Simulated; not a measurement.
# Pd4S: a trial structure relaxed, part 2 of 3

Where does Pd4S go from the start given, structure listed in a database for this formula (P-42_1c, No. 114)?

DFT PBE, scalar-relativistic, plane waves, PAW. Earlier steps stand in the parts before.

**3. The relaxation**

Contents of input.yaml:

```yaml
crystal:
  lattice:
    - [5.15464127, 0.0, 0.0]
    - [0.0, 5.15464127, 0.0]
    - [0.0, 0.0, 5.62810205]
  atoms:
    - { symbol: Pd, position: [0.76813266, 0.35236268, 0.84217422] }
    - { symbol: Pd, position: [0.85236268, 0.26813266, 0.34217422] }
    - { symbol: Pd, position: [0.14763732, 0.73186734, 0.34217422] }
    - { symbol: Pd, position: [0.64763732, 0.76813266, 0.15782578] }
    - { symbol: Pd, position: [0.26813266, 0.14763732, 0.65782578] }
    - { symbol: Pd, position: [0.73186734, 0.85236268, 0.65782578] }
    - { symbol: Pd, position: [0.23186734, 0.64763732, 0.84217422] }
    - { symbol: Pd, position: [0.35236268, 0.23186734, 0.15782578] }
    - { symbol: S, position: [0.5, 0.5, 0.5] }
    - { symbol: S, position: [0.0, 0.0, 0.0] }
basis:
  ecutwfc: 420
kpoints:
  mp_grid: { grid: [8, 8, 8] }
hamiltonian:
  xc: pbe
scf:
  occupations: { method: gaussian, width: 0.1 }
output:
  forces: true
  stress: true
  eigenvalues: true
relax:
  adjacent_minimum: "off"
  f_tol: 0.01
  max_steps: 80
  cell: { stress_tol: 0.05 }
```

Command:

```sh
> dft run input.yaml --threads 1 --pin off --max-ram 2560MiB --backend cpu --events-out ev --progress --plain --runs-dir out
```

The log of the run:

```text
Warning: RAYON_NUM_THREADS=1 ignored (pool sized by the plan → 1); use --threads N
Engine: dft, x86_64-unknown-linux-gnu
Pseudopotentials: kind: paw
Pseudopotential: Pd, paw, valence charge 18, recommended cutoff 420 eV (normal), Pd.paw
Pseudopotential: S, paw, valence charge 6, recommended cutoff 420 eV (normal), S.paw
Functional definition: PBE
  parameter kappa = 0.804
  parameter beta = 0.06672455060314922
  exchange = pbe_x(kappa = kappa, mu = beta*pi^2/3)
  correlation = pbe_c(beta = beta)
Crystal: 10 atoms, lattice volume = 149.541 Å³
Basis set: ecut = 420 eV, 2955 PW (Γ), exchange–correlation on 72×72×80 points (8 copies of the dense FFT grid, shifted against one another)
Bands: 94, of which v1, the nominal top of the filled ones, is band 78 counted from 1 (77 counted from 0)
Symmetry: 8 space group operations
Space group: P-421c (ITA 114), of the structure as read, at distance tolerance 5.3e-5 Å
k-points: 75 of 512 (time reversal used)
Non-local potential: Pd, projectors of the file, l = 0: 2, l = 1: 2, l = 2: 2, l = 3: 1
Non-local potential: S, projectors of the file, l = 0: 2, l = 1: 2, l = 2: 2
PAW form: soft (Blöchl's): semilocal exchange-correlation on the pseudo side does not see the compensation charge
PAW one-centre angular grid: Pd, 590 points (default); XC on 64 Gauss nodes
PAW one-centre angular grid: S, 110 points (default); XC on 64 Gauss nodes
Initial density: superposition of atomic densities (neutral atoms: chi_scale 0, normalization atom), corrected by the library's trained network
Initial wavefunctions: pseudopotential atomic-orbital guess
Functional: x = pbe(κ = 0.804, μ = 0.2195149727645171), c = pbe(β = 0.06672455060314922)
SCF iter   1: F=—  HF=-57588.737764 eV  |F-HF|=—  |Δ(HF+E_count)|=         —  Δρ=4.48e-3  dr2=1.02e-2  ethr=1.77e-3  ⟨swp⟩=5.7  Hψ=26431  notcnv=0  defer=37
preconditioner: auto → Kerker (q_TF=auto, 2.748 Å⁻¹)  [metal: Δε(μ)=0.005 eV  Ē_g=8.481 eV  σ=0.100 eV  W_gap=0.03  n_scr=56 (ndim 8)  ℏωp=29.1 eV  f_vac=0.000  D(μ)=5.73/eV (n_scr^D=40)]
SCF iter   2: F=—  HF=-57588.740574 eV  |F-HF|=—  |Δ(HF+E_count)|=   2.81e-3  Δρ=2.57e-3  dr2=3.66e-3  ethr=6.51e-6  ⟨swp⟩=2.9  Hψ=13909  notcnv=0  defer=147
SCF iter   3: F=—  HF=-57588.741885 eV  |F-HF|=—  |Δ(HF+E_count)|=   1.31e-3  Δρ=4.00e-4  dr2=1.68e-4  ethr=2.35e-6  ⟨swp⟩=2.0  Hψ=9882  notcnv=0  defer=147
SCF iter   4: F=—  HF=-57588.741877 eV  |F-HF|=—  |Δ(HF+E_count)|=   8.03e-6  Δρ=1.26e-4  dr2=2.24e-5  ethr=1.08e-7  ⟨swp⟩=2.0  Hψ=9106  notcnv=0  defer=147
SCF iter   5: F=—  HF=-57588.742028 eV  |F-HF|=—  |Δ(HF+E_count)|=   1.51e-4  Δρ=4.16e-5  dr2=3.15e-6  ethr=1.43e-8  ⟨swp⟩=2.6  Hψ=10000  notcnv=0  defer=147
SCF iter   6: F=—  HF=-57588.742027 eV  |F-HF|=—  |Δ(HF+E_count)|=   2.33e-7  Δρ=9.82e-6  dr2=1.69e-7  ethr=2.02e-9  ⟨swp⟩=2.2  Hψ=9488  notcnv=0  defer=147
SCF iter   7: F=-57588.742027 eV  HF=-57588.742027 eV  |F-HF|=1.69e-9  |Δ(HF+E_count)|=   3.41e-9  Δρ=1.94e-6  dr2=5.76e-9  ethr=6.41e-11  ⟨swp⟩=8.0  Hψ=25604  notcnv=0
SCF 1 converged in 7 iterations: F = -57588.742027 eV  dr2 = 5.76e-9
relax step   1: F+E_penalty+E_count = -57588.74202747 eV  Δ(F+E_penalty+E_count) = +0.000e0 eV  max|allowed force component| = 2.220e-2 eV/Å  Δτ_max = 0.0000 Å  P = +2.518 GPa  Ω = 149.541 Å³  (7 SCF iters, dr2 threshold 1.00e-7 eV, accepted)
Crystal: 10 atoms, lattice volume = 152.784 Å³
Basis set: ecut = 420 eV, 3027 PW (Γ), exchange–correlation on 72×72×80 points (8 copies of the dense FFT grid, shifted against one another)
Initial density: handed on by an earlier stage of this run
Initial wavefunctions: those handed on with the density
iter 1 solved again at ethr=8.17e-6 eV; its pass at ethr=3.10e-3 eV (dr2=1.28e-2 eV) is discarded
SCF iter   1: F=—  HF=-57588.760122 eV  |F-HF|=—  |Δ(HF+E_count)|=         —  Δρ=3.05e-3  dr2=1.36e-2  ethr=8.17e-6  ⟨swp⟩=2.0  Hψ=34635  notcnv=0
preconditioner: auto → Kerker (q_TF=auto, 2.738 Å⁻¹)  [metal: Δε(μ)=0.007 eV  Ē_g=8.341 eV  σ=0.100 eV  W_gap=0.04  n_scr=56 (ndim 8)  ℏωp=28.8 eV  f_vac=0.000  D(μ)=5.83/eV (n_scr^D=40)]
SCF iter   2: F=—  HF=-57588.757933 eV  |F-HF|=—  |Δ(HF+E_count)|=   2.19e-3  Δρ=1.73e-3  dr2=4.48e-3  ethr=8.17e-6  ⟨swp⟩=1.0  Hψ=7050  notcnv=0
SCF iter   3: F=—  HF=-57588.756960 eV  |F-HF|=—  |Δ(HF+E_count)|=   9.73e-4  Δρ=2.70e-4  dr2=1.07e-4  ethr=2.87e-6  ⟨swp⟩=2.0  Hψ=9728  notcnv=0
SCF iter   4: F=—  HF=-57588.757163 eV  |F-HF|=—  |Δ(HF+E_count)|=   2.03e-4  Δρ=7.70e-5  dr2=5.44e-6  ethr=6.86e-8  ⟨swp⟩=2.2  Hψ=10072  notcnv=0
iter 5 did not close the SCF: its close was put off for the readings that it lacked (scf_convergence_deferred on its scf_iter line)
SCF iter   5: F=-57588.757165 eV  HF=-57588.757165 eV  |F-HF|=3.64e-11  |Δ(HF+E_count)|=   1.80e-6  Δρ=2.34e-5  dr2=6.67e-7  ethr=3.49e-9  ⟨swp⟩=2.0  Hψ=9976  notcnv=0
SCF iter   6: F=-57588.757165 eV  HF=-57588.757165 eV  |F-HF|=3.46e-9  |Δ(HF+E_count)|=   1.33e-7  Δρ=6.32e-6  dr2=5.80e-8  ethr=4.28e-10  ⟨swp⟩=2.0  Hψ=23519  notcnv=0
SCF 2 converged in 6 iterations: F = -57588.757165 eV  dr2 = 5.80e-8
relax step   2: F+E_penalty+E_count = -57588.75716498 eV  Δ(F+E_penalty+E_count) = -1.514e-2 eV  max|allowed force component| = 2.076e-2 eV/Å  Δτ_max = 0.0123 Å  P = -0.671 GPa  Ω = 152.784 Å³  energy of the carried Pulay correction = -1.268e-3 eV  (6 SCF iters, dr2 threshold 1.00e-6 eV, accepted)
Crystal: 10 atoms, lattice volume = 152.003 Å³
Basis set: ecut = 420 eV, 2987 PW (Γ), exchange–correlation on 72×72×80 points (8 copies of the dense FFT grid, shifted against one another)
iter 1 solved again at ethr=7.07e-7 eV; its pass at ethr=3.10e-3 eV (dr2=1.10e-3 eV) is discarded
SCF iter   1: F=—  HF=-57588.760171 eV  |F-HF|=—  |Δ(HF+E_count)|=         —  Δρ=1.05e-3  dr2=1.26e-3  ethr=7.07e-7  ⟨swp⟩=2.3  Hψ=27457  notcnv=0
preconditioner: auto → Kerker (q_TF=auto, 2.740 Å⁻¹)  [metal: Δε(μ)=0.008 eV  Ē_g=8.367 eV  σ=0.100 eV  W_gap=0.05  n_scr=56 (ndim 8)  ℏωp=28.9 eV  f_vac=0.000  D(μ)=5.85/eV (n_scr^D=40)]
SCF iter   2: F=—  HF=-57588.759943 eV  |F-HF|=—  |Δ(HF+E_count)|=   2.28e-4  Δρ=5.92e-4  dr2=4.20e-4  ethr=7.07e-7  ⟨swp⟩=1.0  Hψ=7050  notcnv=0
SCF iter   3: F=—  HF=-57588.760043 eV  |F-HF|=—  |Δ(HF+E_count)|=   1.01e-4  Δρ=8.43e-5  dr2=1.02e-5  ethr=2.69e-7  ⟨swp⟩=2.0  Hψ=9914  notcnv=0
iter 4 did not close the SCF: its close was put off for the readings that it lacked (scf_convergence_deferred on its scf_iter line)
SCF iter   4: F=-57588.760043 eV  HF=-57588.760043 eV  |F-HF|=4.61e-8  |Δ(HF+E_count)|=   4.57e-7  Δρ=2.62e-5  dr2=5.29e-7  ethr=6.55e-9  ⟨swp⟩=2.0  Hψ=9896  notcnv=0
iter 5 did not close the SCF: its close was put off for the readings that it lacked (scf_convergence_deferred on its scf_iter line)
SCF iter   5: F=-57588.760043 eV  HF=-57588.760043 eV  |F-HF|=3.58e-9  |Δ(HF+E_count)|=   1.13e-7  Δρ=6.97e-6  dr2=5.51e-8  ethr=3.39e-10  ⟨swp⟩=2.1  Hψ=11602  notcnv=0
SCF iter   6: F=-57588.760043 eV  HF=-57588.760043 eV  |F-HF|=4.07e-10  |Δ(HF+E_count)|=   1.52e-8  Δρ=1.72e-6  dr2=4.33e-9  ethr=3.54e-11  ⟨swp⟩=1.0  Hψ=17859  notcnv=0
SCF 3 converged in 6 iterations: F = -57588.760043 eV  dr2 = 4.33e-9
relax step   3: F+E_penalty+E_count = -57588.76004294 eV  Δ(F+E_penalty+E_count) = -2.878e-3 eV  max|allowed force component| = 1.008e-2 eV/Å  Δτ_max = 0.0055 Å  P = +0.012 GPa  Ω = 152.003 Å³  energy of the carried Pulay correction = -9.653e-4 eV  (6 SCF iters, dr2 threshold 1.00e-6 eV, accepted)
[... 10 lines left out ...]
relax step   4: F+E_penalty+E_count = -57588.75988033 eV  Δ(F+E_penalty+E_count) = +1.626e-4 eV  max|allowed force component| = 1.437e-2 eV/Å  Δτ_max = 0.0065 Å  P = -0.082 GPa  Ω = 152.016 Å³  energy of the carried Pulay correction = -9.702e-4 eV  (6 SCF iters, dr2 threshold 1.14e-8 eV, rejected (line search))
[... 10 lines left out ...]
relax step   5: F+E_penalty+E_count = -57588.76020968 eV  Δ(F+E_penalty+E_count) = -1.667e-4 eV  max|allowed force component| = 2.086e-3 eV/Å  Δτ_max = 0.0022 Å  P = +0.001 GPa  Ω = 151.994 Å³  energy of the carried Pulay correction = -9.619e-4 eV  (7 SCF iters, accepted)
Initial wavefunctions: pseudopotential atomic-orbital guess (no wavefunctions were taken with the density)
iter 1 solved again at ethr=1.46e-7 eV; its pass at ethr=3.10e-3 eV (dr2=2.27e-4 eV) is discarded
SCF iter   1: F=—  HF=-57588.760677 eV  |F-HF|=—  |Δ(HF+E_count)|=         —  Δρ=1.71e-4  dr2=1.26e-6  ethr=1.46e-7  ⟨swp⟩=3.0  Hψ=43290  notcnv=0
preconditioner: auto → Kerker (q_TF=auto, 2.740 Å⁻¹)  [metal: Δε(μ)=0.008 eV  Ē_g=8.368 eV  σ=0.100 eV  W_gap=0.05  n_scr=56 (ndim 8)  ℏωp=28.9 eV  f_vac=0.000  D(μ)=5.85/eV (n_scr^D=40)]
SCF iter   2: F=—  HF=-57588.761068 eV  |F-HF|=—  |Δ(HF+E_count)|=   3.91e-4  Δρ=8.70e-5  dr2=3.17e-7  ethr=8.05e-10  ⟨swp⟩=2.3  Hψ=11482  notcnv=0
SCF iter   3: F=—  HF=-57588.761109 eV  |F-HF|=—  |Δ(HF+E_count)|=   4.14e-5  Δρ=5.87e-6  dr2=2.10e-9  ethr=2.03e-10  ⟨swp⟩=2.0  Hψ=10458  notcnv=0
iter 4 did not close the SCF: its close was put off for the readings that it lacked (scf_convergence_deferred on its scf_iter line)
SCF iter   4: F=-57588.761109 eV  HF=-57588.761109 eV  |F-HF|=1.67e-10  |Δ(HF+E_count)|=   1.75e-7  Δρ=3.47e-7  dr2=3.90e-11  ethr=1.35e-12  ⟨swp⟩=3.0  Hψ=14094  notcnv=0
iter 5 did not close the SCF: its close was put off for the readings that it lacked (scf_convergence_deferred on its scf_iter line)
SCF iter   5: F=-57588.761109 eV  HF=-57588.761109 eV  |F-HF|=7.28e-12  |Δ(HF+E_count)|=  1.89e-10  Δρ=5.16e-8  dr2=3.14e-12  ethr=1.00e-12  ⟨swp⟩=1.0  Hψ=7050  notcnv=0
iter 6 did not close the SCF: its close was put off for the readings that it lacked (scf_convergence_deferred on its scf_iter line)
SCF iter   6: F=-57588.761109 eV  HF=-57588.761109 eV  |F-HF|=7.28e-12  |Δ(HF+E_count)|=  1.46e-11  Δρ=1.45e-8  dr2=2.93e-13  ethr=1.00e-12  ⟨swp⟩=1.0  Hψ=7050  notcnv=0
iter 7 did not close the SCF: its close was put off for the readings that it lacked (scf_convergence_deferred on its scf_iter line)
SCF iter   7: F=-57588.761109 eV  HF=-57588.761109 eV  |F-HF|=1.46e-11  |Δ(HF+E_count)|=  7.28e-12  Δρ=3.08e-9  dr2=1.95e-14  ethr=1.00e-12  ⟨swp⟩=1.0  Hψ=7050  notcnv=0
SCF iter   8: F=-57588.761109 eV  HF=-57588.761109 eV  |F-HF|=1.46e-11  |Δ(HF+E_count)|=    0.00e0  Δρ=1.08e-9  dr2=1.42e-15  ethr=1.00e-12  ⟨swp⟩=1.0  Hψ=14400  notcnv=0
SCF 6 converged in 8 iterations: F = -57588.761109 eV  dr2 = 1.42e-15
relax step   6: F+E_penalty+E_count = -57588.76110932 eV  Δ(F+E_penalty+E_count) = -8.996e-4 eV  max|allowed force component| = 2.094e-3 eV/Å  Δτ_max = 0.0000 Å  P = -0.009 GPa  Ω = 151.994 Å³  stress off target by 1.15e-2 GPa  SCF on the basis re-selected at this cell (its energy is not comparable with the rows above)  (8 SCF iters)
basis re-selected at this cell: Δ(F+E_penalty+E_count) = -8.996e-4 eV, ΔP = -0.010 GPa vs the last step (what re-selecting the basis moved, of the pressure what is left beyond the Pulay correction that the steps carried, after the strain that the cell walked since its last selection, with what the two solves' SCF thresholds leave and, on support functions, any second-order correction that the steps lacked; it is no measure of the basis error at this ecutwfc). This SCF's stress stands 1.15e-2 GPa from its target on what of the cell is left free (relax.cell.stress_tol is 5.00e-2 GPa) and its largest allowed force component is 2.09e-3 eV/Å (relax.f_tol is 1.00e-2 eV/Å): within both
SCF converged after 8 iterations
Free energy (F): -57588.761109 eV
Harris-Foulkes:  -57588.761109 eV  (|F-HF|=1.46e-11)
Internal energy: -57588.731883 eV  (E = F + TS)
E sigma→0 (E₀):  -57588.746496 eV
Entropy (-TS):   -0.029226 eV (-2.923 meV/atom)
Fermi energy:    17.484218 eV
--- Per-component energies (eV) ---
  E_band       = -1323.965927
  E_kinetic    = 4331.581044
  E_local      = -15934.789864  (includes V_loc(G=0)·N_el)
  E_nonlocal   = 1800.753125
  E_hartree    = 6499.838213
  E_xc         = -1543.451476
  E_vxc        = -1868.150374  (∫ρ·V_xc dr)
  E_paw        = -31208.154184  (= ΣΔE_a)
  E_vpaw       = -2653.037869  (= ΣTr[D̂ρ^β])
  E_aug_tail   = 0.001582  (compensation charges beyond the density's cutoff)
  E_ewald      = -21534.510324
  E_smearing   = -0.029226  (= −TS)
  E_closure    = -0.000000  (closes the sum)
  Σ components = -57588.761109   (vs F -57588.761109, Δ=0.00e0)
--- Forces (eV/Å), atoms counted from 1 ---
  atom   1  Pd     0.00018539     0.00086857     0.00209443
  atom   2  Pd     0.00086857     0.00018539     0.00209443
  atom   3  Pd    -0.00086857    -0.00018539     0.00209443
  atom   4  Pd    -0.00086857     0.00018539    -0.00209443
  atom   5  Pd     0.00018539    -0.00086857    -0.00209443
  atom   6  Pd    -0.00018539     0.00086857    -0.00209443
  atom   7  Pd    -0.00018539    -0.00086857     0.00209443
  atom   8  Pd     0.00086857    -0.00018539    -0.00209443
  atom   9  S     -0.00000000    -0.00000000     0.00000000
  atom  10  S     -0.00000000     0.00000000    -0.00000000
  max |Σ_I F_I| component: 7.81e-18 eV/Å
--- Stress (GPa, compression-positive) ---
       -0.011536       0.000000       0.000000
        0.000000      -0.011536      -0.000000
        0.000000      -0.000000      -0.002631
  P = ⅓ Tr σ = -0.0086 GPa (-0.086 kbar)
--- Band table (eV; the first three rows and the last of 75) ---
  k-point 0: bands = ["-66.5974", "-66.5774", "-66.5770", "-66.5770", "-66.5676", "-66.5662", "-66.5644", "-66.5644", "-32.6408", "-32.6066", "-32.5953", "-32.5953", "-32.5484", "-32.5356", "-32.5356", "-32.5021", "-32.3373", "-32.3032", "-32.3010", "-32.3010", "-32.2476", "-32.2438", "-32.2326", "-32.1915", "-32.1915", "-32.1626", "-32.1530", "-32.1472", "-32.1344", "-32.1344", "-32.1182", "-32.1182", "2.2108", "2.9858", "10.2274", "10.2274", "10.2502", "11.0853", "11.7164", "11.7164", "12.2530", "13.3613", "13.4536", "13.5089", "13.5393", "13.5393", "14.0067", "14.0697", "14.0858", "14.0858", "14.3530", "14.5302", "14.5302", "14.6199", "14.6585", "14.9638", "14.9638", "14.9807", "15.0011", "15.1404", "15.2426", "15.3383", "15.3383", "15.4853", "15.7865", "15.8201", "15.8500", "15.8500", "16.3251", "16.3251", "16.5894", "16.8534", "16.8534", "16.9915", "17.0230", "17.0378", "17.6352", "17.6352", "17.7722", "17.9109", "18.4506", "18.6132", "18.6132", "23.0898", "23.0898", "23.5780", "23.7062", "23.7335", "23.9390", "23.9390", "24.4423", "25.2075", "25.2075", "25.3195"]
  k-point 1: bands = ["-66.5967", "-66.5785", "-66.5768", "-66.5768", "-66.5672", "-66.5661", "-66.5646", "-66.5646", "-32.6396", "-32.6081", "-32.5948", "-32.5948", "-32.5462", "-32.5356", "-32.5356", "-32.5033", "-32.3326", "-32.3022", "-32.2979", "-32.2979", "-32.2571", "-32.2359", "-32.2341", "-32.1957", "-32.1957", "-32.1620", "-32.1565", "-32.1478", "-32.1333", "-32.1333", "-32.1187", "-32.1187", "2.2387", "2.9543", "10.2714", "10.2714", "10.2868", "11.0259", "11.6561", "11.6561", "12.3657", "13.3908", "13.3983", "13.5126", "13.5126", "13.6192", "13.9354", "14.0491", "14.1227", "14.1227", "14.3064", "14.5800", "14.5800", "14.6309", "14.6541", "14.8668", "14.9269", "14.9269", "15.0042", "15.1146", "15.2730", "15.3541", "15.3541", "15.4896", "15.6965", "15.8620", "15.8620", "15.8643", "16.3491", "16.3491", "16.5311", "16.6538", "16.8690", "16.8690", "16.9745", "17.0438", "17.5373", "17.5373", "18.0608", "18.2851", "18.5815", "18.5815", "18.6667", "22.8984", "22.8984", "22.9123", "23.2366", "23.7465", "24.1059", "24.1059", "25.1229", "25.3113", "25.3113", "25.3748"]
  k-point 2: bands = ["-66.5949", "-66.5813", "-66.5761", "-66.5761", "-66.5664", "-66.5659", "-66.5653", "-66.5653", "-32.6362", "-32.6121", "-32.5937", "-32.5937", "-32.5401", "-32.5357", "-32.5357", "-32.5070", "-32.3197", "-32.2992", "-32.2892", "-32.2892", "-32.2677", "-32.2453", "-32.2223", "-32.2068", "-32.2068", "-32.1664", "-32.1601", "-32.1493", "-32.1308", "-32.1308", "-32.1199", "-32.1199", "2.3188", "2.8656", "10.3849", "10.3945", "10.3945", "10.9032", "11.4957", "11.4957", "12.6245", "13.3739", "13.4556", "13.4740", "13.4740", "13.7668", "13.8124", "13.9478", "14.1534", "14.1534", "14.2540", "14.5369", "14.6567", "14.7513", "14.7513", "14.7734", "14.8345", "14.8345", "14.9638", "15.0412", "15.1724", "15.3936", "15.3936", "15.4922", "15.6982", "15.8580", "15.9038", "15.9038", "16.3774", "16.3774", "16.4164", "16.4740", "16.8094", "16.8957", "16.8957", "16.9155", "17.3265", "17.3265", "18.4930", "18.4930", "18.5628", "19.0961", "19.1018", "21.9580", "22.6308", "22.7088", "22.7088", "23.8785", "23.9458", "23.9458", "25.4411", "25.5550", "25.8761", "26.0515"]
  k-point 74: bands = ["-66.5768", "-66.5768", "-66.5759", "-66.5759", "-66.5759", "-66.5759", "-66.5670", "-66.5670", "-32.5888", "-32.5888", "-32.5678", "-32.5678", "-32.5560", "-32.5560", "-32.5560", "-32.5560", "-32.2797", "-32.2797", "-32.2773", "-32.2773", "-32.2773", "-32.2773", "-32.2176", "-32.2176", "-32.1751", "-32.1751", "-32.1751", "-32.1751", "-32.1349", "-32.1349", "-32.1345", "-32.1345", "2.6411", "2.6411", "10.6753", "10.6753", "10.8196", "10.8196", "10.8196", "10.8196", "13.4059", "13.4059", "13.5556", "13.5556", "13.5556", "13.5556", "13.6354", "13.6354", "14.1893", "14.1893", "14.1893", "14.1893", "14.2593", "14.2593", "14.4694", "14.4694", "15.1281", "15.1281", "15.2989", "15.2989", "15.2989", "15.2989", "15.6001", "15.6001", "16.2152", "16.2152", "16.2152", "16.2152", "16.2562", "16.2562", "16.4781", "16.4781", "16.8007", "16.8007", "16.8007", "16.8007", "16.8986", "16.8986", "17.3015", "17.3015", "20.2481", "20.2481", "20.9045", "20.9045", "20.9045", "20.9045", "22.0754", "22.0754", "26.2590", "26.2590", "26.3662", "26.3662", "26.8021", "26.8021"]
--- Relaxed structure (5 steps of the walk, 4 accepted, 1 SCFs on fresh bases) ---
  F+E_penalty+E_count = -57588.76110932 eV   max|allowed force component| = 2.094e-3 eV/Å   (the final SCF, on the basis selected at the relaxed cell)
  cell:  # Å, volume = 151.9944 Å³
    - [5.18302675372803, 0.0, 0.0]
    - [0.0, 5.18302675372803, -1.02868404230498e-33]
    - [0.0, -1.1231700644221444e-33, 5.6579716967136156]
  atoms:
    - { symbol: Pd, position: [0.7676321724643513, 0.35115551183159044, 0.84270043284919] }
    - { symbol: Pd, position: [0.8511555118315907, 0.26763217246435134, 0.3427004328491901] }
    - { symbol: Pd, position: [0.14884448816840945, 0.7323678275356487, 0.3427004328491901] }
    - { symbol: Pd, position: [0.6488444881684093, 0.7676321724643513, 0.15729956715080978] }
    - { symbol: Pd, position: [0.26763217246435134, 0.14884448816840945, 0.6572995671508097] }
    - { symbol: Pd, position: [0.7323678275356487, 0.8511555118315907, 0.6572995671508097] }
    - { symbol: Pd, position: [0.2323678275356486, 0.6488444881684093, 0.84270043284919] }
    - { symbol: Pd, position: [0.35115551183159044, 0.2323678275356486, 0.15729956715080978] }
    - { symbol: S, position: [0.49999999999999994, 0.49999999999999994, 0.49999999999999994] }
    - { symbol: S, position: [1.6826810878895566e-20, 9.202162199396162e-21, 1.926408161851835e-20] }
```

It took 4.9 min on 1 thread of Intel Xeon 6975P-C (Granite Rapids), shared host; peak memory 0.97 GiB.

Relaxation path:

| step | E - E(step 1) (eV/cell) | largest force component (eV/Å) | pressure (GPa) | volume (Å³) |
| --- | --- | --- | --- | --- |
| 1 | 0.0000 | 0.0222 | 2.52 | 149.54 |
| 2 | -0.0151 | 0.0208 | -0.67 | 152.78 |
| 3 | -0.0180 | 0.0101 | 0.01 | 152.00 |
| 4 | -0.0179 | 0.0144 | -0.08 | 152.02 |
| 5 | -0.0182 | 0.0021 | 0.00 | 151.99 |
| 6 | -0.0191 | 0.0021 | -0.01 | 151.99 |

Step 1 is the start. Step 6 repeats the geometry before it on a plane-wave basis chosen anew for that cell, so its energy need not be comparable with the rows above. Step 4 was tried and not accepted.

|  | before | after | change |
| --- | --- | --- | --- |
| a (Å) | 5.155 | 5.183 | +0.6 % |
| b (Å) | 5.155 | 5.183 | +0.6 % |
| c (Å) | 5.628 | 5.658 | +0.5 % |
| volume (Å³/atom) | 14.95 | 15.20 | +1.6 % |
| shortest distance (Å) | 2.349 | 2.357 | +0.4 % |
| space group (0.01 Å) | P-42_1c | P-42_1c | same |

Forces and stress were held to the start's 8 operations: a distortion of lower symmetry was not tested.

(Part 2 of 3 ends here.)
